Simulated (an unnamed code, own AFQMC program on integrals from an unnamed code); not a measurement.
# The platinum atom (triplet): quantum Monte Carlo beside coupled cluster, def2-TZVPP

How near does AFQMC come to the top of the ladder for the platinum atom (triplet)?

The runs use the unnamed code, Gaussian basis, and an in-house AFQMC program on its integrals; all values are calculated; def2-TZVPP, frozen cores.

To be run: PBE (unrestricted); CCSD(T) on UHF; CCSDT(Q) on UHF; r2SCAN (unrestricted); PBE0 (unrestricted); B3LYP (unrestricted); wB97M-V (unrestricted); B2PLYP (unrestricted); Phaseless AFQMC, CISD trial on UHF; Phaseless AFQMC, single-determinant trial on UHF; Free-projection AFQMC, CISD trial on UHF.

## Step 1: The atom

A free atom, in its lowest state of this spin that the program finds. No spin-orbit coupling is included. Elements past krypton take def2 core potentials.

1 atom, charge 0, spin multiplicity 3.

## Step 2: PBE (unrestricted)

File in.yaml:

```yaml
crystal:
  periodic: [false, false, false]
  atoms:
    - {symbol: Pt, position_ang: [0.000000, 0.000000, 0.000000]}
basis:
  gaussian: {orbitals: def2-TZVPP}
magnetization: {spin_polarized: true, initial_magnetization: 2}
hamiltonian: {xc: {name: PBE}}
output: {orbitals: {seedname: orbitals}}
```

The run is started by

```sh
$ dft run in.yaml --threads 1 --pin off --events-out ev --progress --plain --max-ram 5632MiB --backend cpu
```

Standard output:

```text
Functional definition: PBE
  name "PBE"
  cite "Perdew, Burke & Ernzerhof, Phys. Rev. Lett. 77, 3865 (1996) doi:10.1103/PhysRevLett.77.3865"
  parent pbe
  parameter kappa = 0.804
  parameter beta = 0.06672455060314922
  exchange = pbe_x(kappa = kappa, mu = beta*pi^2/3)
  correlation = pbe_c(beta = beta)
372 factors; their error is unknown
mean field evaluation 1: about -3245.2094 eV, gradient 1.8e1 eV
mean field evaluation 2: about -3237.7709 eV, gradient 4.5e1 eV
mean field evaluation 4: about -3246.2460 eV, gradient 7.9e0 eV
mean field evaluation 8: about -3246.4017 eV, gradient 1.3e0 eV
mean field evaluation 16: about -3246.3943 eV, gradient 6.9e-2 eV
mean field evaluation 32: about -3243.6671 eV, gradient 2.0e1 eV
mean field evaluation 64: about -3246.3847 eV, gradient 4.8e-4 eV
mean field evaluation 96: about -3244.5110 eV, gradient 1.7e1 eV
mean field evaluation 128: about -3246.2605 eV, gradient 5.4e-1 eV
mean field evaluation 160: about -3246.3944 eV, gradient 2.8e-3 eV
mean field -3246.39435197 eV, -119.3027919499 hartree, gradient 6.2e-6 eV, S^2 2.000632; 11 other end points of the search recorded, 0 dependent functions left out
reference -3246.39438540 eV, -119.3027931782 hartree; 10, 8 occupied and 46, 48 virtual orbitals, 372 factors
Total energy: -3246.39438540 eV, -119.3027931782 hartree
```

It took 9.5 s on 1 thread of AMD EPYC 7R13 (Zen 3), shared host.

From the report: ⟨S²⟩ of the determinant 2.001 (pure triplet: 2.00).

## Step 3: CCSD(T) on UHF

Changes to in.yaml since step 2:

```diff
@@ -7,3 +7,2 @@
 magnetization: {spin_polarized: true, initial_magnetization: 2}
-hamiltonian: {xc: {name: PBE}}
-output: {orbitals: {seedname: orbitals}}
+correlation: {method: ccsd_t, electrons: outside_noble_gas, hamiltonian_folder: ham}
```

The run is started by

```sh
$ dft run in.yaml --threads 1 --pin off --events-out ev --progress --plain --max-ram 16896MiB --backend cuda --devices 0, --max-vram 18GiB
```

Standard output, shortened:

```text
Functional definition: HF
  name "HF"
  cite "Fock, Z. Phys. 61, 126 (1930) doi:10.1007/BF01340294"
  parent pbe
[...]
387 factors; integrals over basis functions are off by at most 1.8e-4 eV
[...]
mean field -3221.82352991 eV, -118.3998308937 hartree, gradient 5.8e-6 eV, S^2 2.003931; 19 other end points of the search recorded, 0 dependent functions left out
determinant -3221.82352991 eV, -118.3998308937 hartree, with singles and doubles -3229.61593788 eV, -118.6861966047 hartree
determinant -3221.81785145 eV, -118.3996222143 hartree, with singles and doubles -3229.61518046 eV, -118.6861687700 hartree
determinant -3221.48181002 eV, -118.3872729195 hartree, with singles and doubles -3229.06229928 eV, -118.6658507614 hartree
determinant -3221.43708611 eV, -118.3856293460 hartree, with singles and doubles -3229.11982437 eV, -118.6679647696 hartree
[...]
determinant -3220.28516169 eV, -118.3432969044 hartree, with singles and doubles -3228.13533280 eV, -118.6317853716 hartree
determinant -3221.82352991 eV, -118.3998308937 hartree, with singles and doubles -3229.61641989 eV, -118.6862143183 hartree
determinant -3221.81785145 eV, -118.3996222143 hartree, with singles and doubles -3229.61539808 eV, -118.6861767676 hartree
determinant -3221.43708611 eV, -118.3856293460 hartree, with singles and doubles -3229.02552286 eV, -118.6644992532 hartree
4 core orbitals not correlated: weight in the atoms' cores, before any rotation towards them, 1.000 or more for the frozen orbitals, at most 0.000 for the correlated occupied ones
reference -3221.82352991 eV, -118.3998308937 hartree; 6, 4 occupied and 46, 48 virtual orbitals, 387 factors
second order -8.24458723 eV of doubles, -0.00000000 eV of singles
cycle   1  -7.79288960 eV  change    3.8e-7 eV  update   1.3e-6
perturbative correction -0.31539590 eV, -0.0115905855 hartree
Total energy: -3229.93181541 eV, -118.6978048899 hartree
```

It took 11 s on 1 × NVIDIA H100 80GB HBM3 with 1 thread of AMD EPYC 7R13 (Zen 3), shared host.

From the report: ⟨S²⟩ of the determinant 2.004 (pure triplet: 2.00); correlation -8.1083 eV; T1 0.013; largest double amplitude 0.03.

This run also writes the integrals to the folder ham.

## Step 4: CCSDT(Q) on UHF

File in.yaml:

```yaml
crystal:
  periodic: [false, false, false]
  atoms:
    - {symbol: Pt, position_ang: [0.000000, 0.000000, 0.000000]}
basis:
  gaussian: {orbitals: def2-TZVPP}
magnetization: {spin_polarized: true, initial_magnetization: 2}
correlation: {method: ccsdt_q, electrons: outside_noble_gas}
```

Launched as before.

Standard output, shortened:

```text
Functional definition: HF
  name "HF"
  cite "Fock, Z. Phys. 61, 126 (1930) doi:10.1007/BF01340294"
  parent pbe
[...]
599 factors; integrals over basis functions are off by at most 2.9e-8 eV
[...]
mean field -3221.82353044 eV, -118.3998309133 hartree, gradient 5.8e-6 eV, S^2 2.003931; 19 other end points of the search recorded, 0 dependent functions left out
determinant -3221.82353044 eV, -118.3998309133 hartree, with singles and doubles -3229.61593890 eV, -118.6861966424 hartree
determinant -3221.81785197 eV, -118.3996222334 hartree, with singles and doubles -3229.61518154 eV, -118.6861688097 hartree
determinant -3221.48181029 eV, -118.3872729295 hartree, with singles and doubles -3229.06230665 eV, -118.6658510323 hartree
determinant -3221.43708630 eV, -118.3856293531 hartree, with singles and doubles -3229.11983080 eV, -118.6679650058 hartree
[...]
determinant -3221.82353044 eV, -118.3998309133 hartree, with singles and doubles -3229.61642097 eV, -118.6862143581 hartree
determinant -3221.81785197 eV, -118.3996222334 hartree, with singles and doubles -3229.61539926 eV, -118.6861768110 hartree
determinant -3221.43708630 eV, -118.3856293531 hartree, with singles and doubles -3229.02552886 eV, -118.6644994736 hartree
4 core orbitals not correlated: weight in the atoms' cores, before any rotation towards them, 1.000 or more for the frozen orbitals, at most 0.000 for the correlated occupied ones
reference -3221.82353044 eV, -118.3998309133 hartree; 6, 4 occupied and 46, 48 virtual orbitals, 599 factors
second order -8.24459448 eV of doubles, -0.00000000 eV of singles
cycle   1  -7.64811203 eV  change    6.0e-1 eV  update   7.0e-2
[...]
cycle  18  -8.09578731 eV  change    1.3e-7 eV  update   5.2e-7
perturbative correction -0.00450857 eV, -0.0001656870 hartree
Total energy: -3229.92382633 eV, -118.6975112965 hartree
```

It took 13 s on 1 × NVIDIA H100 80GB HBM3 with 1 thread of AMD EPYC 7R13 (Zen 3), shared host.

From the report: ⟨S²⟩ of the determinant 2.004 (pure triplet: 2.00); correlation -8.1003 eV; T1 0.013; largest double amplitude 0.03.

## Step 5: r2SCAN (unrestricted)

Changes to in.yaml since step 4:

```diff
@@ -7,2 +7,2 @@
 magnetization: {spin_polarized: true, initial_magnetization: 2}
-correlation: {method: ccsdt_q, electrons: outside_noble_gas}
+hamiltonian: {xc: {name: r2SCAN}}
```

The run is started by

```sh
$ dft run in.yaml --threads 1 --pin off --events-out ev --progress --plain --max-ram 5632MiB --backend cpu
```

Standard output, shortened:

```text
Functional definition: r2SCAN
  name "r2SCAN"
  cite "Furness, Kaplan, Ning, Perdew & Sun, J. Phys. Chem. Lett. 11, 8208 (2020) doi:10.1021/acs.jpclett.0c02405"
  cite "Furness, Kaplan, Ning, Perdew & Sun, J. Phys. Chem. Lett. 11, 9248 (2020) doi:10.1021/acs.jpclett.0c03077"
  parent r2scan
[...]
372 factors; their error is unknown
[...]
mean field -3246.51786739 eV, -119.3073310578 hartree, gradient 3.5e-6 eV, S^2 2.001863; 18 other end points of the search recorded, 0 dependent functions left out
reference -3246.51788092 eV, -119.3073315550 hartree; 10, 8 occupied and 46, 48 virtual orbitals, 372 factors
Total energy: -3246.51788092 eV, -119.3073315550 hartree
```

Run time: 42 s. Hardware: 1 thread of AMD EPYC 7R13 (Zen 3), shared host.

From the report: ⟨S²⟩ of the determinant 2.002 (pure triplet: 2.00).

## Step 6: PBE0 (unrestricted)

Changes to in.yaml since step 5:

```diff
@@ -7,2 +7,3 @@
 magnetization: {spin_polarized: true, initial_magnetization: 2}
-hamiltonian: {xc: {name: r2SCAN}}
+hamiltonian: {xc: {name: PBE0}}
+output: {orbitals: {seedname: orbitals}}
```

Same command.

Standard output, shortened:

```text
Functional definition: PBE0
  name "PBE0"
  cite "Adamo & Barone, J. Chem. Phys. 110, 6158 (1999) doi:10.1063/1.478522"
  cite "Perdew, Burke & Ernzerhof, Phys. Rev. Lett. 77, 3865 (1996) doi:10.1103/PhysRevLett.77.3865"
  parent pbe
[...]
403 factors; their error is unknown
[...]
mean field -3245.12857066 eV, -119.2562753448 hartree, gradient 1.8e-6 eV, S^2 2.000859; 14 other end points of the search recorded, 0 dependent functions left out
reference -3245.12859573 eV, -119.2562762660 hartree; 10, 8 occupied and 46, 48 virtual orbitals, 403 factors
Total energy: -3245.12859573 eV, -119.2562762660 hartree
```

Run time: 7.5 s. Hardware: 1 thread of AMD EPYC 7R13 (Zen 3), shared host.

From the report: ⟨S²⟩ of the determinant 2.001 (pure triplet: 2.00).

## Step 7: B3LYP (unrestricted)

Changes to in.yaml since step 6:

```diff
@@ -7,3 +7,2 @@
 magnetization: {spin_polarized: true, initial_magnetization: 2}
-hamiltonian: {xc: {name: PBE0}}
-output: {orbitals: {seedname: orbitals}}
+hamiltonian: {xc: {name: B3LYP}}
```

Same command.

Standard output, shortened:

```text
Functional definition: B3LYP
  name "B3LYP"
  cite "Stephens, Devlin, Chabalowski & Frisch, J. Phys. Chem. 98, 11623 (1994) doi:10.1021/j100096a001"
  cite "Becke, Phys. Rev. A 38, 3098 (1988) doi:10.1103/PhysRevA.38.3098"
  cite "Lee, Yang & Parr, Phys. Rev. B 37, 785 (1988) doi:10.1103/PhysRevB.37.785"
  cite "Vosko, Wilk & Nusair, Can. J. Phys. 58, 1200 (1980) doi:10.1139/p80-159"
[...]
403 factors; their error is unknown
[...]
mean field -3246.62684469 eV, -119.3113358995 hartree, gradient 5.4e-6 eV, S^2 2.000641; 4 other end points of the search recorded, 0 dependent functions left out
reference -3246.62700139 eV, -119.3113416581 hartree; 10, 8 occupied and 46, 48 virtual orbitals, 403 factors
Total energy: -3246.62700139 eV, -119.3113416581 hartree
```

Wall time 2.5 s (1 thread of AMD EPYC 7R13 (Zen 3), shared host).

From the report: ⟨S²⟩ of the determinant 2.001 (pure triplet: 2.00).

(Continued in part 2 of 2.)
